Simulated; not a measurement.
# K in [Ar] 4s1: an all-electron calculation

What are the levels of neutral potassium, how large are its shells, and how does its energy divide?

The numbers are computed with a radial shooting solver on a logarithmic mesh, Libxc functionals (scalar-relativistic Kohn-Sham, LDA (Slater exchange, Perdew-Zunger correlation), spin-polarised, spherical densities, point nucleus; open shells are filled with parallel spins first), except any that are marked as measured or tabulated.

## (1) Starting point

- element: potassium (Z = 19)
- charge: 0
- electrons: 19
- configuration: [Ar] 4s1

Outer shells as boxes (Hund's rule):

K
```
[Ar] core
4s [↑ ]
```

## (2) The run

Settings of this run:

```text
Z 19
configuration [Ar] 4s1
relativity scalar-relativistic
functional lda,pz
spin polarised
nucleus point
c 137.035999084
```

Launch:

```sh
python run_ks.py task.json out
```

All runs below come from this command, one after another.

Q: Predict the outcome of this run.

The runs gave:

| quantity | value |
| --- | --- |
| total energy | -600.56148 hartree |
| exchange-correlation share of it | 5.29 % |
| −T/E | 1.0053 |
| highest occupied level | 4s up, -2.625 eV |
| most extended occupied level | 4s up, <r> = 4.82 bohr |
| radius at density 0.001 e/bohr³ | 4.44 bohr |
| maxima of the radial density | 3 |
| ionisation energy, NIST | 4.341 (exp.) eV |

The radial density shows 3 maxima for 4 occupied principal shells; where shells overlap, one shows as a shoulder or not at all. Relativity lifts −T/E to 1.005. Minus the highest eigenvalue, 2.625 eV, is 60 % of the tabulated ionisation energy (4.341 eV); the potential of a semilocal functional falls off too fast, so its top eigenvalue is too shallow. 

**Sources of the measured values.**

NIST reports: ionisation energy of K 4.34066 eV.

Run time: the run behind this took 0.12 s of wall time on one thread of Arm Neoverse V2. The host was shared with other jobs.
